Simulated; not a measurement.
# C₂H₄GeN radical: single points with varied inputs, part 2 of 2

Gaussian basis; the settings change from run to run. The steps go on from the part before.

### Step 7. r2SCANh/aug-pcseg-2

Set apart from the defaults: a point charge of 1.00 e beside it, high accuracy, the search for lower states set to full.

Input file in.yaml:

```yaml
crystal:
  periodic: [false, false, false]
  atoms:
    - {symbol: C, position_ang: [2.268065, -0.503193, 1.728119]}
    - {symbol: C, position_ang: [1.371257, -0.065910, 1.036389]}
    - {symbol: Ge, position_ang: [-0.038278, 0.656755, -0.051274]}
    - {symbol: N, position_ang: [-1.064952, -0.643226, -0.826569]}
    - {symbol: H, position_ang: [0.619513, 1.472872, -1.167059]}
    - {symbol: H, position_ang: [-0.937823, 1.491850, 0.863689]}
    - {symbol: H, position_ang: [-0.563361, -1.238956, -1.470932]}
    - {symbol: H, position_ang: [-1.562121, -1.227192, -0.168162]}
basis:
  gaussian: {orbitals: aug-pcseg-2, point_charges: [{charge: 1.00, position_ang: [7.008, 0.393, 0.923]}]}
magnetization: {spin_polarized: true, initial_magnetization: 1}
hamiltonian: {xc: {name: r2SCANh}}
accuracy: high
scf: {lower_state_search: full}
output: {forces: true}
```

On the command line:

```
$ dft run in.yaml --threads 4 --pin off --events-out ev --progress --plain --max-ram 10444MiB
```

The program printed:

```text
Functional definition: r2SCANh
  name "r2SCANh"
  cite "Bursch, Neugebauer, Ehlert & Grimme, J. Chem. Phys. 156, 134105 (2022) doi:10.1063/5.0086040"
  cite "Furness, Kaplan, Ning, Perdew & Sun, J. Phys. Chem. Lett. 11, 8208 (2020) doi:10.1021/acs.jpclett.0c02405"
  cite "Furness, Kaplan, Ning, Perdew & Sun, J. Phys. Chem. Lett. 11, 9248 (2020) doi:10.1021/acs.jpclett.0c03077"
  parent r2scan
  parameter a = 0.1
  parameter k0 = 0.174
  parameter k1 = 0.065
  parameter a1 = 4.9479
  exchange = (1 - a)*r2scan_x(k0 = k0, k1 = k1, a1 = a1) + a*exact_x
  correlation = r2scan_c
4252 factors; integrals over basis functions are off by at most 4.6e-9 eV
mean field evaluation 1: about -60121.6521 eV, gradient 6.1e1 eV
mean field evaluation 2: about -60121.7663 eV, gradient 6.1e1 eV
mean field evaluation 4: about -60126.4349 eV, gradient 4.8e1 eV
mean field evaluation 8: about -60142.2537 eV, gradient 1.9e0 eV
mean field evaluation 16: about -60142.2990 eV, gradient 5.3e-2 eV
mean field evaluation 32: about -60142.2992 eV, gradient 9.7e-4 eV
mean field evaluation 64: about -60142.1047 eV, gradient 1.1e0 eV
mean field evaluation 96: about -60121.8300 eV, gradient 4.7e1 eV
mean field evaluation 128: about -60141.8770 eV, gradient 3.1e-1 eV
mean field evaluation 160: about -59944.8077 eV, gradient 1.6e2 eV
mean field evaluation 192: about -60142.2992 eV, gradient 2.1e-2 eV
mean field evaluation 224: about -60142.2992 eV, gradient 1.1e-7 eV
mean field -60142.29922862 eV, -2210.1887307372 hartree, gradient 8.2e-8 eV, S^2 0.779954; 11 other end points of the search recorded, 0 dependent functions left out
the calculation of the forces begins
reference -60142.29923630 eV, -2210.1887310195 hartree; 28, 27 occupied and 261, 262 virtual orbitals, 4252 factors
Total energy: -60142.29923630 eV, -2210.1887310195 hartree
Atom 0 at     2.268065    -0.503193     1.728119 Å, force     0.549731    -0.158196     0.319527 eV/Å
Atom 1 at     1.371257    -0.065910     1.036389 Å, force    -0.423275     0.019920    -0.277119 eV/Å
Atom 2 at    -0.038278     0.656755    -0.051274 Å, force    -0.250719     0.354421    -0.181364 eV/Å
Atom 3 at    -1.064952    -0.643226    -0.826569 Å, force     0.256856    -0.052612     0.165661 eV/Å
Atom 4 at     0.619513     1.472872    -1.167059 Å, force    -0.044846    -0.093089     0.094188 eV/Å
Atom 5 at    -0.937823     1.491850     0.863689 Å, force     0.126089    -0.109454    -0.074185 eV/Å
Atom 6 at    -0.563361    -1.238956    -1.470932 Å, force    -0.093553     0.020847     0.003954 eV/Å
Atom 7 at    -1.562121    -1.227192    -0.168162 Å, force    -0.020031     0.026483    -0.067172 eV/Å
Dipole moment:    -0.559380    -0.128946    -0.245454 e Å
```

Wall time 2.6 min (4 threads of AMD EPYC 7B13, shared host); peak memory 3 GiB.

Largest force 0.655 eV/Å, dipole 3.00 D, ⟨S²⟩ 0.780.

### Step 8. B97M-V/def2-TZVP

Options: atoms shaken by 0.03 Å.

Input file in.yaml:

```yaml
crystal:
  periodic: [false, false, false]
  atoms:
    - {symbol: C, position_ang: [2.266004, -0.548377, 1.696540]}
    - {symbol: C, position_ang: [1.362456, -0.098733, 1.054510]}
    - {symbol: Ge, position_ang: [-0.071080, 0.632231, -0.123604]}
    - {symbol: N, position_ang: [-1.042244, -0.679136, -0.850197]}
    - {symbol: H, position_ang: [0.628951, 1.436112, -1.195523]}
    - {symbol: H, position_ang: [-0.968506, 1.499532, 0.900475]}
    - {symbol: H, position_ang: [-0.599180, -1.261685, -1.490313]}
    - {symbol: H, position_ang: [-1.557736, -1.269401, -0.120694]}
basis:
  gaussian: {orbitals: def2-TZVP}
magnetization: {spin_polarized: true, initial_magnetization: 1}
hamiltonian: {xc: {name: B97M-V}}
```

Launched as before.

The program printed:

```text
Functional definition: B97M-V
  name "B97M-V"
  cite "Mardirossian & Head-Gordon, J. Chem. Phys. 142, 074111 (2015) doi:10.1063/1.4907719"
  cite "Becke, J. Chem. Phys. 107, 8554 (1997) doi:10.1063/1.475007"
  cite "Vydrov & Van Voorhis, J. Chem. Phys. 133, 244103 (2010) doi:10.1063/1.3521275"
  # Of w^i u^j: cxij and so on, Table III.
  parameter cx00 = 1.000
  parameter cx01 = 1.308
  parameter cx02 = 1.901
  parameter cx10 = 0.416
  parameter cx11 = 3.070
  parameter css00 = 1.000
  parameter css02 = -1.855
  parameter css10 = -5.668
  parameter css32 = -20.497
  parameter css42 = -20.364
  parameter cos00 = 1.000
  parameter cos01 = 1.573
  parameter cos03 = -6.298
  parameter cos10 = 2.535
  parameter cos32 = -6.427
  parameter b = 6.0
  parameter c = 0.01
  gx(w, u) = cx00 + cx01*u + cx02*u^2 + (cx10 + cx11*u)*w
  gss(w, u) = css00 + css02*u^2 + css10*w + (css32*w^3 + css42*w^4)*u^2
  gos(w, u) = cos00 + cos01*u + cos03*u^3 + cos10*w + cos32*w^3*u^2
  exchange = spin_sum(e_x_unif_s*gx(b97_w, b97_u_x))
  correlation = spin_sum(e_c_pw_mod_same_spin*gss(b97_w, b97_u_same))
      + integral(e_c_pw_mod_opposite_spin*gos(b97_w_opposite, b97_u_opposite)) + vv10(b, c)
1049 factors; their error is unknown
mean field evaluation 1: about -60111.1698 eV, gradient 6.2e1 eV
mean field evaluation 2: about -59909.6746 eV, gradient 1.4e2 eV
mean field evaluation 4: about -60125.0639 eV, gradient 3.6e1 eV
mean field evaluation 8: about -60132.9734 eV, gradient 6.7e-1 eV
mean field evaluation 16: about -60132.9693 eV, gradient 1.7e-2 eV
mean field evaluation 32: about -60132.9693 eV, gradient 4.3e-5 eV
mean field -60132.96933110 eV, -2209.8458633275 hartree, gradient 2.2e-5 eV, S^2 0.776757; 6 other end points of the search recorded, 0 dependent functions left out
reference -60132.96938840 eV, -2209.8458654331 hartree; 28, 27 occupied and 137, 138 virtual orbitals, 1049 factors
Total energy: -60132.96938840 eV, -2209.8458654331 hartree
```

It took 11 s on 4 threads of AMD EPYC 7B13, shared host; peak memory 0.51 GiB.

⟨S²⟩ 0.777.

### Step 9. wB97X/def2-mTZVPP

Options: atoms shaken by 0.03 Å, a point charge of -1.00 e beside it, high accuracy.

Input file in.yaml:

```yaml
crystal:
  periodic: [false, false, false]
  atoms:
    - {symbol: C, position_ang: [2.271602, -0.458939, 1.697347]}
    - {symbol: C, position_ang: [1.327527, -0.021815, 1.014572]}
    - {symbol: Ge, position_ang: [-0.043051, 0.611276, -0.013777]}
    - {symbol: N, position_ang: [-1.072435, -0.640243, -0.815279]}
    - {symbol: H, position_ang: [0.614165, 1.466662, -1.193187]}
    - {symbol: H, position_ang: [-0.938420, 1.483026, 0.848972]}
    - {symbol: H, position_ang: [-0.586673, -1.229215, -1.512797]}
    - {symbol: H, position_ang: [-1.601448, -1.238504, -0.166580]}
basis:
  gaussian: {orbitals: def2-mTZVPP, point_charges: [{charge: -1.00, position_ang: [6.721, -0.698, -0.115]}]}
magnetization: {spin_polarized: true, initial_magnetization: 1}
hamiltonian: {xc: {name: wB97X}}
accuracy: high
```

The command is unchanged.

The program printed:

```text
Functional definition: wB97X
  name "wB97X"
  cite "Chai & Head-Gordon, J. Chem. Phys. 128, 084106 (2008) doi:10.1063/1.2834918"
  cite "Becke, J. Chem. Phys. 107, 8554 (1997) doi:10.1063/1.475007"
  parameter omega = 0.3/bohr
  parameter cx = 0.157706
  parameter cx1 = 0.726479
  parameter cx2 = 1.04760
  parameter cx3 = -5.70635
  parameter cx4 = 13.2794
  parameter css1 = -4.33879
  parameter css2 = 18.2308
  parameter css3 = -31.7430
  parameter css4 = 17.2901
  parameter cos1 = 2.37031
  parameter cos2 = -11.3995
  parameter cos3 = 6.58405
  parameter cos4 = -3.78132
  # The coefficients of nought are those of the uniform gas.
  exchange = spin_sum(e_x_unif_sr(omega)*poly(b97_u_x, 1 - cx, cx1, cx2, cx3, cx4)) + cx*exact_x_sr(omega)
      + exact_x_lr(omega)
  correlation = spin_sum(e_c_pw_same_spin*poly(b97_u_same, 1, css1, css2, css3, css4))
      + integral(e_c_pw_opposite_spin*poly(b97_u_opposite, 1, cos1, cos2, cos3, cos4))
2367 factors; integrals over basis functions are off by at most 1.7e-8 eV
393 factors; integrals over basis functions are off by at most 2.0e-9 eV
mean field evaluation 1: about -60137.8388 eV, gradient 3.7e1 eV
mean field evaluation 2: about -60139.1818 eV, gradient 3.4e1 eV
mean field evaluation 4: about -60143.3817 eV, gradient 2.0e0 eV
mean field evaluation 8: about -60143.5795 eV, gradient 3.7e-1 eV
mean field evaluation 16: about -60143.6011 eV, gradient 1.1e-1 eV
mean field evaluation 32: about -60143.6058 eV, gradient 1.2e-3 eV
mean field evaluation 64: about -60143.6058 eV, gradient 1.2e-7 eV
mean field -60143.60580520 eV, -2210.2367465411 hartree, gradient 8.6e-8 eV, S^2 0.790322; 4 other end points of the search recorded, 0 dependent functions left out
reference -60143.60580265 eV, -2210.2367464474 hartree; 28, 27 occupied and 90, 91 virtual orbitals, 2367 factors
Total energy: -60143.60580265 eV, -2210.2367464474 hartree
```

Wall time 34 s (4 threads of AMD EPYC 7B13, shared host); peak memory 1.1 GiB.

⟨S²⟩ 0.790.

### Step 10. BLYP/def2-mTZVP

Set apart from the defaults: finite nuclei, the search for lower states set to off.

Input file in.yaml:

```yaml
crystal:
  periodic: [false, false, false]
  atoms:
    - {symbol: C, position_ang: [2.268065, -0.503193, 1.728119]}
    - {symbol: C, position_ang: [1.371257, -0.065910, 1.036389]}
    - {symbol: Ge, position_ang: [-0.038278, 0.656755, -0.051274]}
    - {symbol: N, position_ang: [-1.064952, -0.643226, -0.826569]}
    - {symbol: H, position_ang: [0.619513, 1.472872, -1.167059]}
    - {symbol: H, position_ang: [-0.937823, 1.491850, 0.863689]}
    - {symbol: H, position_ang: [-0.563361, -1.238956, -1.470932]}
    - {symbol: H, position_ang: [-1.562121, -1.227192, -0.168162]}
basis:
  gaussian: {orbitals: def2-mTZVP, nuclear_model: gaussian}
magnetization: {spin_polarized: true, initial_magnetization: 1}
hamiltonian: {xc: {name: BLYP}}
scf: {lower_state_search: off}
```

The command is unchanged.

The program printed:

```text
Functional definition: BLYP
  name "BLYP"
  cite "Becke, Phys. Rev. A 38, 3098 (1988) doi:10.1103/PhysRevA.38.3098"
  cite "Lee, Yang & Parr, Phys. Rev. B 37, 785 (1988) doi:10.1103/PhysRevB.37.785"
  parameter beta = 0.0042
  parameter a = 0.04918
  parameter b = 0.132
  parameter c = 0.2533
  parameter d = 0.349
  exchange = b88_x(beta = beta)
  correlation = lyp_c(a = a, b = b, c = c, d = d)
these checks for a lower state are left out or cut short: stability, starts, cluster_reference, orbital_swaps, neighbouring_geometries, increment
1025 factors; their error is unknown
mean field evaluation 1: about -60116.8607 eV, gradient 7.3e1 eV
mean field evaluation 2: about -59887.7748 eV, gradient 1.7e2 eV
mean field evaluation 4: about -60127.6047 eV, gradient 5.1e1 eV
mean field evaluation 8: about -60143.6102 eV, gradient 2.5e0 eV
mean field evaluation 16: about -60143.6377 eV, gradient 2.2e-2 eV
mean field -60143.63774353 eV, -2210.2379202527 hartree, gradient 6.4e-6 eV, S^2 0.759246; 0 other end points of the search recorded, 0 dependent functions left out
reference -60143.63808858 eV, -2210.2379329333 hartree; 28, 27 occupied and 77, 78 virtual orbitals, 1025 factors
Total energy: -60143.63808858 eV, -2210.2379329333 hartree
Checks for a lower state left out: stability, starts, cluster_reference, orbital_swaps, neighbouring_geometries, increment
```

It took 0.75 s on 4 threads of AMD EPYC 7B13, shared host.

⟨S²⟩ 0.759.

### Step 11. The runs in one table

| level | charge | multiplicity | geometry | functions | energy (eV) | time |
| --- | --- | --- | --- | --- | --- | --- |
| PBE-QIDH/def2-SVP | 0 | 2 | relaxed | 94 | -60110.412 | 2.3 s |
| rPW86-PBE/cc-pVTZ-DK | 0 | 2 | relaxed | 189 | -60771.813 | 23 s |
| CAM-B3LYP/cc-pVTZ-DK | 0 | 2 | relaxed | 189 | -60740.801 | 21 s |
| revPBE0/ANO-RCC-VTZP | 1 | 1 | relaxed | 189 | -60722.588 | 16 s |
| r2SCAN50/cc-pVTZ | 0 | 2 | scaled | 189 | -60140.549 | 10 s |
| r2SCANh/aug-pcseg-2 | 0 | 2 | relaxed, point charge | 289 | -60142.299 | 2.6 min |
| B97M-V/def2-TZVP | 0 | 2 | shaken | 165 | -60132.969 | 11 s |
| wB97X/def2-mTZVPP | 0 | 2 | shaken, point charge | 118 | -60143.606 | 34 s |
| BLYP/def2-mTZVP | 0 | 2 | relaxed | 105 | -60143.638 | 0.75 s |

### Step 12. What came out

This closing draws on all 2 parts.

| quantity | value |
| --- | --- |
| runs | 9 |
| quickest | BLYP/def2-mTZVP, 0.75 s |
| slowest | r2SCANh/aug-pcseg-2, 2.6 min |
| spread of total energies, same state and geometry | 661.4 eV |

**Reading.** r2SCANh/aug-pcseg-2 took 210 times as long as BLYP/def2-mTZVP. The jobs differ in tasks and options as well as level. The totals spread over 661 eV; they can't be compared across methods or bases. Some of these runs are scalar-relativistic and others not, which shifts the totals of all-electron atoms past neon by eV; core potentials, where a basis has them, take the core out of the total altogether.
